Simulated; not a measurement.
# CH5OSSi radical: trial inputs and their diagnosis

Aim: try 3 inputs for CH5OSSi radical as typed, read how each ends, and find what has to change.

Method: the settings change from run to run; program: unnamed code, Gaussian basis.

## 1. The relaxed structure

The structure was relaxed beforehand with PBE0-D4 in a triple-zeta def2 set.

SMILES `CO[SiH2][S]`, 9 atoms, charge 0, spin multiplicity 2.

Atoms are counted from 1 here; the program's logs count them from 0.

Bond lengths: C1–O2 1.411 Å, C1–H5 1.091 Å, C1–H6 1.095 Å, C1–H7 1.096 Å, O2–Si3 1.633 Å, Si3–S4 2.116 Å, Si3–H8 1.479 Å, Si3–H9 1.492 Å. Angles: O2–C1–H5 108.1°, O2–C1–H6 111.2°, O2–C1–H7 111.3°, H5–C1–H6 108.9°, H5–C1–H7 108.6°, H6–C1–H7 108.8°, C1–O2–Si3 123.8°, O2–Si3–S4 115.5°, O2–Si3–H8 105.3°, O2–Si3–H9 111.4°, S4–Si3–H8 110.1°, S4–Si3–H9 102.2°, H8–Si3–H9 112.6°.

Geometry (Å):

```csv
atom,x (Å),y (Å),z (Å)
C1,-0.8712,0.9789,0.4399
O2,0.3737,0.7251,-0.1749
Si3,0.9148,-0.7699,-0.5485
S4,1.0551,-2.1191,1.0756
H5,-0.9652,2.0562,0.5805
H6,-0.9378,0.4876,1.4157
H7,-1.7017,0.6335,-0.1859
H8,2.2482,-0.5630,-1.1545
H9,-0.0274,-1.4757,-1.4652
```

## 2. Input 1

The input, in.yaml:

```yaml
crystal:
  periodic: [false, false, false]
  atoms:
    - {symbol: C, position_ang: [-0.871218, 0.978900, 0.439865]}
    - {symbol: O, position_ang: [0.373685, 0.725124, -0.174851]}
    - {symbol: Si, position_ang: [0.914812, -0.769912, -0.548545]}
    - {symbol: S, position_ang: [1.055141, -2.119085, 1.075629]}
    - {symbol: H, position_ang: [-0.965242, 2.056244, 0.580530]}
    - {symbol: H, position_ang: [-0.937769, 0.487623, 1.415746]}
    - {symbol: H, position_ang: [2.298186, -0.263003, -1.154499]}
    - {symbol: H, position_ang: [2.248186, -0.563003, -1.154499]}
    - {symbol: H, position_ang: [-0.027362, -1.475685, -1.465239]}
basis:
  gaussian: {orbitals: aug-cc-pVTZ}
magnetization: {spin_polarized: true, initial_magnetization: 1}
hamiltonian: {xc: {name: revPBE}, dispersion: d3bj}
```

Started as:

```sh
$ dft run in.yaml --threads 4 --pin off --events-out ev --progress --plain --max-ram 10444MiB
```

Log:

```text
Functional definition: revPBE
  name "revPBE"
  cite "Zhang & Yang, Phys. Rev. Lett. 80, 890 (1998) doi:10.1103/PhysRevLett.80.890"
  cite "Perdew, Burke & Ernzerhof, Phys. Rev. Lett. 77, 3865 (1996) doi:10.1103/PhysRevLett.77.3865"
  parameter kappa = 1.245
  parameter beta = 0.06672455060314922
  exchange = pbe_x(kappa = kappa, mu = beta*pi^2/3)
  correlation = pbe_c(beta = beta)
1407 factors; their error is unknown
mean field evaluation 1: about -21840.8199 eV, gradient 5.6e1 eV
mean field evaluation 2: about -21543.9473 eV, gradient 2.0e2 eV
mean field evaluation 4: about -21848.6828 eV, gradient 3.6e1 eV
mean field evaluation 8: about -21859.1911 eV, gradient 2.2e0 eV
mean field evaluation 16: about -21859.1734 eV, gradient 3.0e-3 eV
mean field -21859.17341370 eV, -803.3098062737 hartree, gradient 2.7e-5 eV, S^2 0.752930; 1 other end points of the search recorded, 1 dependent functions left out
reference -21859.17350191 eV, -803.3098095153 hartree; 25, 24 occupied and 281, 282 virtual orbitals, 1407 factors
Total energy: -21859.65914414 eV, -803.3276565379 hartree
```


Diagnosis: It ended without an error, which proves nothing about the input. One atom was put on top of another. The shortest distance is 0.30 Å (H7–H8), against 1.09 Å in the relaxed molecule. Its energy is no property of the relaxed molecule. To mend it, restore the atom's position.

## 3. Input 2

The input, in.yaml:

```yaml
crystal:
  periodic: [false, false, false]
  atoms:
    - {symbol: C, position_ang: [-1.646365, 1.849853, 0.831225]}
    - {symbol: O, position_ang: [0.706162, 1.370287, -0.330420]}
    - {symbol: Si, position_ang: [1.728744, -1.454923, -1.036600]}
    - {symbol: S, position_ang: [1.993929, -4.004492, 2.032645]}
    - {symbol: H, position_ang: [-1.824044, 3.885739, 1.097044]}
    - {symbol: H, position_ang: [-1.772128, 0.921475, 2.675373]}
    - {symbol: H, position_ang: [-3.215806, 1.197127, -0.351373]}
    - {symbol: H, position_ang: [4.248458, -1.063921, -2.181688]}
    - {symbol: H, position_ang: [-0.051707, -2.788641, -2.768901]}
basis:
  gaussian: {orbitals: aug-cc-pVTZ}
magnetization: {spin_polarized: true, initial_magnetization: 1}
hamiltonian: {xc: {name: B3LYP}}
accuracy: high
output: {forces: true}
```

Same command.

Log:

```text
Functional definition: B3LYP
  name "B3LYP"
  cite "Stephens, Devlin, Chabalowski & Frisch, J. Phys. Chem. 98, 11623 (1994) doi:10.1021/j100096a001"
  cite "Becke, Phys. Rev. A 38, 3098 (1988) doi:10.1103/PhysRevA.38.3098"
  cite "Lee, Yang & Parr, Phys. Rev. B 37, 785 (1988) doi:10.1103/PhysRevB.37.785"
  cite "Vosko, Wilk & Nusair, Can. J. Phys. 58, 1200 (1980) doi:10.1139/p80-159"
  parameter a0 = 0.2
  parameter ax = 0.72
  parameter ac = 0.81
  exchange = (1 - a0 - ax)*slater_x + ax*b88_x + a0*exact_x
  correlation = (1 - ac)*vwn_rpa_c + ac*lyp_c
4954 factors; integrals over basis functions are off by at most 2.1e-8 eV
mean field evaluation 1: about -21815.0334 eV, gradient 7.1e1 eV
mean field evaluation 2: about -21354.7896 eV, gradient 1.4e2 eV
mean field evaluation 4: about -21712.1737 eV, gradient 1.0e2 eV
mean field evaluation 8: about -21853.2930 eV, gradient 2.7e0 eV
mean field evaluation 16: about -21854.6920 eV, gradient 8.6e-1 eV
mean field evaluation 32: about -21854.7483 eV, gradient 2.7e-8 eV
mean field evaluation 64: about -21854.5627 eV, gradient 2.7e0 eV
Error: SIGTERM received: run cancelled behind 71 evaluations of the mean field
```


Diagnosis: The run hit its time limit. The coordinates are in bohr but typed as ångström. The shortest distance is 2.06 Å (C1–H5), against 1.09 Å in the relaxed molecule. Fix: take the coordinates from the file in ångström.

## 4. Input 3

The input, in.yaml:

```yaml
crystal:
  periodic: [false, false, false]
  atoms:
    - {symbol: C, position_ang: [-0.841494, 1.012726, 0.412461]}
    - {symbol: O, position_ang: [0.437526, 0.599506, -0.257639]}
    - {symbol: Si, position_ang: [0.895965, -0.788172, -0.551085]}
    - {symbol: S, position_ang: [1.225816, -2.166263, 1.094706]}
    - {symbol: H, position_ang: [-1.075527, 2.076373, 0.488237]}
    - {symbol: H, position_ang: [-0.947801, 0.400016, 1.441296]}
    - {symbol: H, position_ang: [-1.760377, 0.613642, -0.203713]}
    - {symbol: H, position_ang: [2.247131, -0.563095, -1.132337]}
    - {symbol: H, position_ang: [-0.045581, -1.487277, -1.521069]}
basis:
  gaussian: {orbitals: cc-pVTZ-PP}
magnetization: {spin_polarized: true, initial_magnetization: 1}
hamiltonian: {xc: {name: B97M-V}}
output: {forces: true}
```

Launched as before.

Log:

```text
Functional definition: B97M-V
  name "B97M-V"
  cite "Mardirossian & Head-Gordon, J. Chem. Phys. 142, 074111 (2015) doi:10.1063/1.4907719"
  cite "Becke, J. Chem. Phys. 107, 8554 (1997) doi:10.1063/1.475007"
  cite "Vydrov & Van Voorhis, J. Chem. Phys. 133, 244103 (2010) doi:10.1063/1.3521275"
  # Of w^i u^j: cxij and so on, Table III.
  parameter cx00 = 1.000
  parameter cx01 = 1.308
  parameter cx02 = 1.901
  parameter cx10 = 0.416
  parameter cx11 = 3.070
  parameter css00 = 1.000
  parameter css02 = -1.855
  parameter css10 = -5.668
  parameter css32 = -20.497
  parameter css42 = -20.364
  parameter cos00 = 1.000
  parameter cos01 = 1.573
  parameter cos03 = -6.298
  parameter cos10 = 2.535
  parameter cos32 = -6.427
  parameter b = 6.0
  parameter c = 0.01
  gx(w, u) = cx00 + cx01*u + cx02*u^2 + (cx10 + cx11*u)*w
  gss(w, u) = css00 + css02*u^2 + css10*w + (css32*w^3 + css42*w^4)*u^2
  gos(w, u) = cos00 + cos01*u + cos03*u^3 + cos10*w + cos32*w^3*u^2
  exchange = spin_sum(e_x_unif_s*gx(b97_w, b97_u_x))
  correlation = spin_sum(e_c_pw_mod_same_spin*gss(b97_w, b97_u_same))
      + integral(e_c_pw_mod_opposite_spin*gos(b97_w_opposite, b97_u_opposite)) + vv10(b, c)
Error: <dir> the basis set cc-pVTZ-PP has no functions for C
```

Wall time 0.1 s (4 threads of Arm Neoverse V1, shared host).

What is wrong: The program refused the input. The basis set is misnamed or doesn't suit the job. Its coordinates are also moved off the relaxed structure (shortest distance 1.09 Å, against 1.09 Å), and have to be restored too. To mend it, name an orbital basis set that the library holds for every element here.

## 5. Summary

```csv
input,level,ended,cause,time
1,revPBE/aug-cc-pVTZ,converged,one atom was put on top of another,7 s
2,B3LYP/aug-cc-pVTZ,timeout,the coordinates are in bohr but typed as ångström,91 s
3,B97M-V/cc-pVTZ-PP,refused,the basis set is misnamed or doesn't suit the job,0.1 s
```

**Reading.** 1 converged, 1 timeout, 1 refused. A refusal costs next to no computing time. The dangerous case is the input that converges on a wrong geometry, charge, spin, basis or grid: often only a look at the input shows it.
